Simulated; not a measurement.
# Li5NCl2: a trial structure relaxed, part 2 of 2

Aim: relax Li5NCl2 from this start, structure listed in a database for this formula (P2/m, No. 10), and see where it ends.

DFT PBE, scalar-relativistic, plane waves, PAW. Earlier steps stand in the parts before.

## 3. The relaxation

input.yaml reads:

```yaml
crystal:
  lattice:
    - [6.759009, 0.0, 0.0]
    - [0.0, 3.659273, 0.0]
    - [-0.788558, 0.0, 9.21539]
  atoms:
    - { symbol: Li, position: [0.530867, 0.5, 0.729987] }
    - { symbol: Li, position: [0.960851, 0.0, 0.746786] }
    - { symbol: Li, position: [0.039149, 0.0, 0.253214] }
    - { symbol: Li, position: [0.627921, 0.0, 0.435934] }
    - { symbol: Li, position: [0.324786, 0.0, 0.10737] }
    - { symbol: Li, position: [0.675214, 0.0, 0.89263] }
    - { symbol: Li, position: [0.469133, 0.5, 0.270013] }
    - { symbol: Li, position: [0.213845, 0.5, 0.401782] }
    - { symbol: Li, position: [0.372079, 0.0, 0.564066] }
    - { symbol: Li, position: [0.786155, 0.5, 0.598218] }
    - { symbol: "N", position: [0.664284, 0.0, 0.666542] }
    - { symbol: "N", position: [0.335716, 0.0, 0.333458] }
    - { symbol: Cl, position: [0.16584, 0.5, 0.660974] }
    - { symbol: Cl, position: [0.0, 0.0, 0.0] }
    - { symbol: Cl, position: [0.5, 0.5, 0.0] }
    - { symbol: Cl, position: [0.83416, 0.5, 0.339026] }
basis:
  ecutwfc: 420
kpoints:
  mp_grid: { grid: [4, 8, 4] }
hamiltonian:
  xc: pbe
scf:
  occupations: { method: gaussian, width: 0.02 }
output:
  forces: true
  stress: true
  eigenvalues: true
relax:
  adjacent_minimum: "off"
  f_tol: 0.01
  max_steps: 80
  cell: { stress_tol: 0.05 }
```

Started as:

```sh
dft run input.yaml --threads 1 --pin off --max-ram 2560MiB --backend cpu --events-out ev --progress --plain --runs-dir out
```

Log:

```text
Warning: RAYON_NUM_THREADS=1 ignored (pool sized by the plan → 1); use --threads N
Engine: dft, x86_64-unknown-linux-gnu
Pseudopotentials: kind: paw
Pseudopotential: Li, paw, valence charge 3, recommended cutoff 420 eV (normal), Li.paw
Pseudopotential: N, paw, valence charge 5, recommended cutoff 420 eV (normal), N.paw
Pseudopotential: Cl, paw, valence charge 7, recommended cutoff 420 eV (normal), Cl.paw
Functional definition: PBE
  parameter kappa = 0.804
  parameter beta = 0.06672455060314922
  exchange = pbe_x(kappa = kappa, mu = beta*pi^2/3)
  correlation = pbe_c(beta = beta)
Crystal: 16 atoms, lattice volume = 227.925 Å³
Basis set: ecut = 420 eV, 4443 PW (Γ), exchange–correlation on 96×50×128 points (8 copies of the dense FFT grid, shifted against one another)
Bands: 50, of which v1, the nominal top of the filled ones, is band 34 counted from 1 (33 counted from 0)
Symmetry: 4 space group operations
Space group: P2/m (ITA 10), of the structure as read, at distance tolerance 6.1e-5 Å
k-points: 50 of 128
Non-local potential: Li, projectors of the file, l = 0: 3, l = 1: 2, l = 2: 1
Non-local potential: N, projectors of the file, l = 0: 2, l = 1: 2, l = 2: 1
Non-local potential: Cl, projectors of the file, l = 0: 2, l = 1: 2, l = 2: 2
PAW form: soft (Blöchl's): semilocal exchange-correlation on the pseudo side does not see the compensation charge
PAW one-centre angular grid: Li, 110 points (default); XC on 64 Gauss nodes
PAW one-centre angular grid: N, 110 points (default); XC on 64 Gauss nodes
PAW one-centre angular grid: Cl, 110 points (default); XC on 64 Gauss nodes
Initial density: superposition of atomic densities (neutral atoms: chi_scale 0, normalization atom), corrected by the library's trained network
Initial wavefunctions: pseudopotential atomic-orbital guess
Functional: x = pbe(κ = 0.804, μ = 0.2195149727645171), c = pbe(β = 0.06672455060314922)
SCF iter   1: F=—  HF=-7150.249342 eV  |F-HF|=—  |Δ(HF+E_count)|=         —  Δρ=1.26e-3  dr2=9.68e-3  ethr=1.77e-3  ⟨swp⟩=9.0  Hψ=12434  notcnv=0  defer=150
preconditioner: auto → Resta (q_TF=auto, 2.230 Å⁻¹)  ε∞=3.0  [insulator: Δε(μ)=2.001 eV  Ē_g=11.923 eV  σ=0.020 eV  W_gap=1.00  n_scr=48 (ndim 8)  ℏωp=17.0 eV  f_vac=0.013  D(μ)=0.00/eV (n_scr^D=0)  ε∞_Penn≈3.0]
SCF iter   2: F=—  HF=-7150.245952 eV  |F-HF|=—  |Δ(HF+E_count)|=   3.39e-3  Δρ=7.13e-4  dr2=2.15e-3  ethr=1.42e-5  ⟨swp⟩=2.3  Hψ=4042  notcnv=0  defer=503
SCF iter   3: F=—  HF=-7150.245910 eV  |F-HF|=—  |Δ(HF+E_count)|=   4.17e-5  Δρ=4.14e-4  dr2=6.66e-4  ethr=3.16e-6  ⟨swp⟩=2.0  Hψ=3063  notcnv=0  defer=503
SCF iter   4: F=—  HF=-7150.245889 eV  |F-HF|=—  |Δ(HF+E_count)|=   2.14e-5  Δρ=1.42e-4  dr2=8.57e-5  ethr=9.80e-7  ⟨swp⟩=2.0  Hψ=2991  notcnv=0  defer=503
SCF iter   5: F=—  HF=-7150.245732 eV  |F-HF|=—  |Δ(HF+E_count)|=   1.57e-4  Δρ=3.52e-5  dr2=3.97e-6  ethr=1.26e-7  ⟨swp⟩=2.0  Hψ=2907  notcnv=0  defer=503
SCF iter   6: F=—  HF=-7150.245734 eV  |F-HF|=—  |Δ(HF+E_count)|=   2.27e-6  Δρ=9.86e-6  dr2=2.81e-7  ethr=5.84e-9  ⟨swp⟩=2.0  Hψ=2885  notcnv=0  defer=503
SCF iter   7: F=-7150.245735 eV  HF=-7150.245735 eV  |F-HF|=2.12e-8  |Δ(HF+E_count)|=   3.28e-7  Δρ=2.34e-6  dr2=1.56e-8  ethr=1.47e-10  ⟨swp⟩=13.3  Hψ=12990  notcnv=0
SCF 1 converged in 7 iterations: F = -7150.245735 eV  dr2 = 1.56e-8
relax step   1: F+E_penalty+E_count = -7150.24573477 eV  Δ(F+E_penalty+E_count) = +0.000e0 eV  max|allowed force component| = 9.209e-2 eV/Å  Δτ_max = 0.0000 Å  P = -0.383 GPa  Ω = 227.925 Å³  (7 SCF iters, dr2 threshold 1.00e-7 eV, accepted)
Crystal: 16 atoms, lattice volume = 227.221 Å³
Basis set: ecut = 420 eV, 4427 PW (Γ), exchange–correlation on 96×50×128 points (8 copies of the dense FFT grid, shifted against one another)
Initial density: handed on by an earlier stage of this run
Initial wavefunctions: those handed on with the density
iter 1 solved again at ethr=1.83e-5 eV; its pass at ethr=3.10e-3 eV (dr2=1.25e-2 eV) is discarded
SCF iter   1: F=—  HF=-7150.255924 eV  |F-HF|=—  |Δ(HF+E_count)|=         —  Δρ=1.85e-3  dr2=1.24e-2  ethr=1.83e-5  ⟨swp⟩=3.8  Hψ=9213  notcnv=0
preconditioner: auto → Resta (q_TF=auto, 2.231 Å⁻¹)  ε∞=3.0  [insulator: Δε(μ)=2.041 eV  Ē_g=11.922 eV  σ=0.020 eV  W_gap=1.00  n_scr=48 (ndim 8)  ℏωp=17.1 eV  f_vac=0.013  D(μ)=0.00/eV (n_scr^D=0)  ε∞_Penn≈3.0]
SCF iter   2: F=—  HF=-7150.254234 eV  |F-HF|=—  |Δ(HF+E_count)|=   1.69e-3  Δρ=1.01e-3  dr2=2.11e-3  ethr=1.82e-5  ⟨swp⟩=2.0  Hψ=4292  notcnv=0
SCF iter   3: F=—  HF=-7150.254004 eV  |F-HF|=—  |Δ(HF+E_count)|=   2.30e-4  Δρ=4.28e-4  dr2=5.35e-4  ethr=3.10e-6  ⟨swp⟩=2.0  Hψ=3540  notcnv=0
SCF iter   4: F=—  HF=-7150.253827 eV  |F-HF|=—  |Δ(HF+E_count)|=   1.76e-4  Δρ=1.10e-4  dr2=3.46e-5  ethr=7.87e-7  ⟨swp⟩=2.0  Hψ=2665  notcnv=0
SCF iter   5: F=—  HF=-7150.253825 eV  |F-HF|=—  |Δ(HF+E_count)|=   2.10e-6  Δρ=1.92e-5  dr2=1.29e-6  ethr=5.09e-8  ⟨swp⟩=2.6  Hψ=3424  notcnv=0
SCF iter   6: F=-7150.253826 eV  HF=-7150.253825 eV  |F-HF|=1.25e-8  |Δ(HF+E_count)|=   1.07e-7  Δρ=3.37e-6  dr2=3.52e-8  ethr=1.10e-9  ⟨swp⟩=8.4  Hψ=11253  notcnv=0
SCF 2 converged in 6 iterations: F = -7150.253826 eV  dr2 = 3.52e-8
relax step   2: F+E_penalty+E_count = -7150.25382551 eV  Δ(F+E_penalty+E_count) = -8.091e-3 eV  max|allowed force component| = 4.414e-2 eV/Å  Δτ_max = 0.0229 Å  P = -0.202 GPa  Ω = 227.221 Å³  energy of the carried Pulay correction = +3.533e-4 eV  (6 SCF iters, dr2 threshold 7.46e-7 eV, accepted)
Crystal: 16 atoms, lattice volume = 226.265 Å³
Basis set: ecut = 420 eV, 4399 PW (Γ), exchange–correlation on 96×50×128 points (8 copies of the dense FFT grid, shifted against one another)
iter 1 solved again at ethr=1.43e-5 eV; its pass at ethr=3.10e-3 eV (dr2=9.73e-3 eV) is discarded
SCF iter   1: F=—  HF=-7150.258884 eV  |F-HF|=—  |Δ(HF+E_count)|=         —  Δρ=1.63e-3  dr2=9.73e-3  ethr=1.43e-5  ⟨swp⟩=3.2  Hψ=8885  notcnv=0
preconditioner: auto → Resta (q_TF=auto, 2.233 Å⁻¹)  ε∞=3.1  [insulator: Δε(μ)=2.054 eV  Ē_g=11.936 eV  σ=0.020 eV  W_gap=1.00  n_scr=48 (ndim 8)  ℏωp=17.1 eV  f_vac=0.012  D(μ)=0.00/eV (n_scr^D=0)  ε∞_Penn≈3.1]
SCF iter   2: F=—  HF=-7150.257424 eV  |F-HF|=—  |Δ(HF+E_count)|=   1.46e-3  Δρ=9.10e-4  dr2=1.69e-3  ethr=1.43e-5  ⟨swp⟩=2.0  Hψ=4278  notcnv=0
SCF iter   3: F=—  HF=-7150.257188 eV  |F-HF|=—  |Δ(HF+E_count)|=   2.35e-4  Δρ=3.65e-4  dr2=4.29e-4  ethr=2.49e-6  ⟨swp⟩=2.0  Hψ=3500  notcnv=0
SCF iter   4: F=—  HF=-7150.257138 eV  |F-HF|=—  |Δ(HF+E_count)|=   5.00e-5  Δρ=1.62e-4  dr2=1.02e-4  ethr=6.31e-7  ⟨swp⟩=1.0  Hψ=2500  notcnv=0
SCF iter   5: F=—  HF=-7150.256995 eV  |F-HF|=—  |Δ(HF+E_count)|=   1.43e-4  Δρ=3.32e-5  dr2=5.14e-6  ethr=1.51e-7  ⟨swp⟩=2.0  Hψ=3333  notcnv=0
SCF iter   6: F=-7150.256994 eV  HF=-7150.256994 eV  |F-HF|=5.02e-8  |Δ(HF+E_count)|=   9.99e-7  Δρ=5.29e-6  dr2=1.52e-7  ethr=2.62e-10  ⟨swp⟩=7.4  Hψ=12202  notcnv=0
SCF 3 converged in 6 iterations: F = -7150.256994 eV  dr2 = 1.52e-7
relax step   3: F+E_penalty+E_count = -7150.25699389 eV  Δ(F+E_penalty+E_count) = -3.168e-3 eV  max|allowed force component| = 2.426e-2 eV/Å  Δτ_max = 0.0205 Å  P = +0.003 GPa  Ω = 226.265 Å³  energy of the carried Pulay correction = +8.356e-4 eV  (6 SCF iters, dr2 threshold 1.78e-7 eV, accepted)
[... 12 lines left out ...]
relax step   4: F+E_penalty+E_count = -7150.25722622 eV  Δ(F+E_penalty+E_count) = -2.323e-4 eV  max|allowed force component| = 2.755e-2 eV/Å  Δτ_max = 0.0161 Å  P = +0.037 GPa  Ω = 226.103 Å³  energy of the carried Pulay correction = +9.172e-4 eV  (7 SCF iters, dr2 threshold 3.68e-8 eV, accepted)
[... 10 lines left out ...]
relax step   5: F+E_penalty+E_count = -7150.25789711 eV  Δ(F+E_penalty+E_count) = -6.709e-4 eV  max|allowed force component| = 8.325e-3 eV/Å  Δτ_max = 0.0088 Å  P = +0.024 GPa  Ω = 226.167 Å³  energy of the carried Pulay correction = +8.847e-4 eV  (6 SCF iters, dr2 threshold 4.74e-8 eV, accepted)
Initial wavefunctions: pseudopotential atomic-orbital guess (no wavefunctions were taken with the density)
iter 1 solved again at ethr=5.16e-7 eV; its pass at ethr=3.10e-3 eV (dr2=3.51e-4 eV) is discarded
SCF iter   1: F=—  HF=-7150.257247 eV  |F-HF|=—  |Δ(HF+E_count)|=         —  Δρ=1.87e-5  dr2=2.00e-7  ethr=5.16e-7  ⟨swp⟩=6.3  Hψ=19762  notcnv=0  defer=4
eigensolver tolerance schedule: the retry pair's looser diagonalisation over-reported the residual by 1757.99 of it (diagonalisation noise at 0.41 of the residual, at the tolerance the schedule requests for it); recorded, not acted on — ethr = c·dr2/N_el stays at c = 1.0e-1
preconditioner: auto → Resta (q_TF=auto, 2.233 Å⁻¹)  ε∞=3.1  [insulator: Δε(μ)=2.013 eV  Ē_g=11.934 eV  σ=0.020 eV  W_gap=1.00  n_scr=48 (ndim 8)  ℏωp=17.1 eV  f_vac=0.013  D(μ)=0.00/eV (n_scr^D=0)  ε∞_Penn≈3.1]
SCF iter   2: F=—  HF=-7150.257102 eV  |F-HF|=—  |Δ(HF+E_count)|=   1.45e-4  Δρ=9.35e-6  dr2=6.09e-8  ethr=2.94e-10  ⟨swp⟩=2.6  Hψ=4803  notcnv=0  defer=1
SCF iter   3: F=—  HF=-7150.257103 eV  |F-HF|=—  |Δ(HF+E_count)|=   1.19e-7  Δρ=4.94e-6  dr2=1.19e-8  ethr=8.95e-11  ⟨swp⟩=2.0  Hψ=3345  notcnv=0  defer=1
SCF iter   4: F=—  HF=-7150.257103 eV  |F-HF|=—  |Δ(HF+E_count)|=   4.37e-8  Δρ=2.18e-6  dr2=4.60e-9  ethr=1.76e-11  ⟨swp⟩=2.0  Hψ=3406  notcnv=0  defer=1
SCF iter   5: F=—  HF=-7150.257103 eV  |F-HF|=—  |Δ(HF+E_count)|=   7.18e-9  Δρ=5.71e-7  dr2=3.38e-10  ethr=6.76e-12  ⟨swp⟩=2.0  Hψ=3406  notcnv=0  defer=1
SCF iter   6: F=-7150.257103 eV  HF=-7150.257103 eV  |F-HF|=4.00e-11  |Δ(HF+E_count)|=  6.75e-10  Δρ=1.31e-7  dr2=2.73e-11  ethr=1.00e-12  ⟨swp⟩=7.9  Hψ=9598  notcnv=0
SCF 6 converged in 6 iterations: F = -7150.257103 eV  dr2 = 2.73e-11
relax step   6: F+E_penalty+E_count = -7150.25710257 eV  Δ(F+E_penalty+E_count) = +7.945e-4 eV  max|allowed force component| = 8.279e-3 eV/Å  Δτ_max = 0.0000 Å  P = +0.018 GPa  Ω = 226.167 Å³  stress off target by 4.59e-2 GPa  SCF on the basis re-selected at this cell (its energy is not comparable with the rows above)  (6 SCF iters)
basis re-selected at this cell: Δ(F+E_penalty+E_count) = +7.945e-4 eV, ΔP = -0.006 GPa vs the last step (what re-selecting the basis moved, of the pressure what is left beyond the Pulay correction that the steps carried, after the strain that the cell walked since its last selection, with what the two solves' SCF thresholds leave and, on support functions, any second-order correction that the steps lacked; it is no measure of the basis error at this ecutwfc). This SCF's stress stands 4.59e-2 GPa from its target on what of the cell is left free (relax.cell.stress_tol is 5.00e-2 GPa) and its largest allowed force component is 8.28e-3 eV/Å (relax.f_tol is 1.00e-2 eV/Å): within both
SCF converged after 6 iterations
Free energy (F): -7150.257103 eV
Harris-Foulkes:  -7150.257103 eV  (|F-HF|=4.00e-11)
Internal energy: -7150.257103 eV  (E = F + TS)
E sigma→0 (E₀):  -7150.257103 eV
Fermi energy:    4.382107 eV
--- Per-component energies (eV) ---
  E_band       = -948.985808
  E_kinetic    = 1129.997906
  E_local      = -2746.863757  (includes V_loc(G=0)·N_el)
  E_nonlocal   = -126.874682
  E_hartree    = 866.794209
  E_xc         = -662.032873
  E_vxc        = -787.047458  (∫ρ·V_xc dr)
  E_paw        = -3101.472473  (= ΣΔE_a)
  E_vpaw       = -151.786865  (= ΣTr[D̂ρ^β])
  E_aug_tail   = 0.000632  (compensation charges beyond the density's cutoff)
  E_ewald      = -2509.806065
  E_smearing   = -0.000000  (= −TS)
  E_closure    = -0.000000  (closes the sum)
  Σ components = -7150.257103   (vs F -7150.257103, Δ=0.00e0)
--- Forces (eV/Å), atoms counted from 1 ---
  atom   1  Li    -0.00827905     0.00000000     0.00236008
  atom   2  Li     0.00373486     0.00000000    -0.00019514
  atom   3  Li    -0.00373486    -0.00000000     0.00019514
  atom   4  Li     0.00469742     0.00000000     0.00115193
  atom   5  Li    -0.00152147     0.00000000    -0.00132151
  atom   6  Li     0.00152147    -0.00000000     0.00132151
  atom   7  Li     0.00827905    -0.00000000    -0.00236008
  atom   8  Li     0.00066526     0.00000000     0.00234388
  atom   9  Li    -0.00469742    -0.00000000    -0.00115193
  atom  10  Li    -0.00066526    -0.00000000    -0.00234388
  atom  11  N      0.00002479     0.00000000    -0.00425027
  atom  12  N     -0.00002479    -0.00000000     0.00425027
  atom  13  Cl    -0.00586955     0.00000000     0.00037831
  atom  14  Cl    -0.00000000     0.00000000    -0.00000000
  atom  15  Cl    -0.00000000     0.00000000     0.00000000
  atom  16  Cl     0.00586955    -0.00000000    -0.00037831
  max |Σ_I F_I| component: 1.73e-18 eV/Å
--- Stress (GPa, compression-positive) ---
        0.033420       0.000000      -0.020603
        0.000000       0.007438       0.000000
       -0.020604       0.000000       0.011778
  P = ⅓ Tr σ = 0.0175 GPa (0.175 kbar)
--- Band table (eV; the first three rows and the last of 50) ---
  k-point 0: bands = ["-41.8970", "-41.8968", "-41.7523", "-41.7501", "-41.4479", "-41.4412", "-41.3340", "-41.3029", "-41.2838", "-41.2354", "-12.8951", "-12.7417", "-12.5397", "-11.7820", "-7.6150", "-7.5755", "-1.8269", "-1.7557", "-1.5430", "-1.4399", "-1.4318", "-0.7723", "-0.5096", "-0.3163", "-0.2426", "-0.0919", "0.4280", "1.1614", "2.0462", "2.9105", "3.0215", "3.2206", "3.2870", "3.3365", "6.3095", "6.5241", "8.0488", "8.1827", "8.8004", "8.8595", "9.2411", "9.2766", "9.8446", "10.1152", "10.2743", "10.4611", "10.5263", "10.5686", "10.6192", "11.1354"]
  k-point 1: bands = ["-41.8970", "-41.8968", "-41.7523", "-41.7501", "-41.4479", "-41.4412", "-41.3340", "-41.3029", "-41.2838", "-41.2354", "-12.8892", "-12.7521", "-12.5354", "-11.7817", "-7.6175", "-7.5726", "-1.9247", "-1.7348", "-1.6398", "-1.4923", "-1.1284", "-0.7361", "-0.4960", "-0.3467", "-0.2264", "-0.2076", "0.4268", "1.1613", "2.1169", "2.7868", "3.0541", "3.2027", "3.2386", "3.3579", "6.5185", "6.7499", "7.6274", "8.1200", "8.3762", "8.7640", "9.4518", "9.7202", "10.0187", "10.2020", "10.2136", "10.3299", "10.3989", "10.6708", "10.9210", "11.1121"]
  k-point 2: bands = ["-41.8969", "-41.8968", "-41.7523", "-41.7501", "-41.4479", "-41.4412", "-41.3340", "-41.3029", "-41.2838", "-41.2354", "-12.8825", "-12.7631", "-12.5314", "-11.7813", "-7.6196", "-7.5700", "-1.9984", "-1.7325", "-1.6632", "-1.4966", "-0.9486", "-0.6130", "-0.4775", "-0.4131", "-0.3768", "-0.2156", "0.4260", "1.1612", "2.2205", "2.6317", "3.1042", "3.1753", "3.1888", "3.3753", "6.8978", "7.1808", "7.1837", "7.5341", "8.3357", "8.7118", "9.6955", "9.8583", "10.1634", "10.2103", "10.2186", "10.3465", "10.4333", "10.5710", "10.8561", "11.1104"]
  k-point 49: bands = ["-41.8949", "-41.8948", "-41.7493", "-41.7473", "-41.4418", "-41.4414", "-41.3334", "-41.2909", "-41.2901", "-41.2480", "-12.6962", "-12.5646", "-12.3484", "-11.6258", "-7.5414", "-7.5196", "-2.1882", "-1.8132", "-1.7903", "-1.7565", "-1.5265", "-1.3405", "-1.1556", "-0.9540", "-0.6538", "0.0251", "0.1004", "0.2726", "2.0449", "2.2592", "2.5503", "2.7243", "2.9068", "3.2884", "5.9013", "6.8157", "7.3226", "7.6417", "8.4929", "8.7154", "9.9610", "10.1310", "10.1380", "10.1565", "10.4103", "10.4587", "10.5275", "10.9987", "11.0919", "11.1250"]
--- Relaxed structure (5 steps of the walk, 5 accepted, 1 SCFs on fresh bases) ---
  F+E_penalty+E_count = -7150.25710257 eV   max|allowed force component| = 8.279e-3 eV/Å   (the final SCF, on the basis selected at the relaxed cell)
  cell:  # Å, volume = 226.1675 Å³
    - [6.743799243906082, 0.0, -0.012401663472131577]
    - [0.0, 3.652034217052095, 0.0]
    - [-0.8036922291005293, 0.0, 9.184606407399366]
  atoms:
    - { symbol: Li, position: [0.5256389670457524, 0.5, 0.7321556337770863] }
    - { symbol: Li, position: [0.9567268109398388, 0.0, 0.7453018378164463] }
    - { symbol: Li, position: [0.04327318906016128, 0.0, 0.2546981621835537] }
    - { symbol: Li, position: [0.6277051819910698, 0.0, 0.43649375022453013] }
    - { symbol: Li, position: [0.32557243743669834, 0.0, 0.10874992319977603] }
    - { symbol: Li, position: [0.6744275625633015, 0.0, 0.8912500768002242] }
    - { symbol: Li, position: [0.4743610329542476, 0.5, 0.26784436622291397] }
    - { symbol: Li, position: [0.22161408661384022, 0.5, 0.39898765086574656] }
    - { symbol: Li, position: [0.3722948180089301, 0.0, 0.5635062497754698] }
    - { symbol: Li, position: [0.7783859133861601, 0.5, 0.6010123491342537] }
    - { symbol: N, position: [0.660753666132928, 0.0, 0.6674560166976913] }
    - { symbol: N, position: [0.3392463338670721, 0.0, 0.3325439833023089] }
    - { symbol: Cl, position: [0.1635670013564337, 0.5, 0.6590998330958677] }
    - { symbol: Cl, position: [-8.650888619265209e-20, 0.0, 1.4706406517867187e-20] }
    - { symbol: Cl, position: [0.5, 0.5, 0.0] }
    - { symbol: Cl, position: [0.8364329986435663, 0.5, 0.3409001669041324] }
```

Wall time 2 min (1 thread of Oxide Virtual Turin-like (Zen 5), shared host); peak memory 0.74 GiB.

Relaxation path:

```csv
step,energy from step 1 (eV/cell),largest force component (eV/Å),pressure (GPa),volume (Å³)
1,0.0000,0.0921,-0.38,227.92
2,-0.0081,0.0441,-0.20,227.22
3,-0.0113,0.0243,0.00,226.26
4,-0.0115,0.0275,0.04,226.10
5,-0.0122,0.0083,0.02,226.17
6,-0.0114,0.0083,0.02,226.17
```

Step 1 is the start. Step 6 repeats the geometry before it on a plane-wave basis chosen anew for that cell, so its energy need not be comparable with the rows above.

|  | before | after | change |
| --- | --- | --- | --- |
| a (Å) | 6.759 | 6.744 | -0.2 % |
| b (Å) | 3.659 | 3.652 | -0.2 % |
| c (Å) | 9.249 | 9.220 | -0.3 % |
| β (°) | 94.89 | 95.11 | +0.2 % |
| volume (Å³/atom) | 14.25 | 14.14 | -0.8 % |
| shortest distance (Å) | 2.077 | 2.057 | -1.0 % |
| space group (0.01 Å) | P2/m | P2/m | same |

The run keeps the 4 symmetry operations of the start, so it could not have lowered the symmetry.

## 4. Results

This closing draws on all 2 parts. Changes of volume or cell count from the first structure of part 1.

Formation energies count from the elements, computed with the same settings in runs not shown here.

```
                          quantity                                                                      value
                              cell  a = 6.744 Å, b = 3.652 Å, c = 9.220 Å, α = 90.00°, β = 95.11°, γ = 90.00°
                       space group                                                              P2/m (No. 10)
                            volume                                                              14.14 Å³/atom
                   gap on the mesh                                                                    2.01 eV
formation energy from the elements                                                             -1.099 eV/atom
```

The space group stayed P2/m, and from the first guess the volume went from 14.25 to 14.14 Å³/atom. With -1.10 eV/atom it lies under the elements, which doesn't yet make it stable against other compounds of them.

The gaps are Kohn-Sham values of a semilocal functional, not quasiparticle or optical gaps. Such gaps usually fall short of the measured ones.
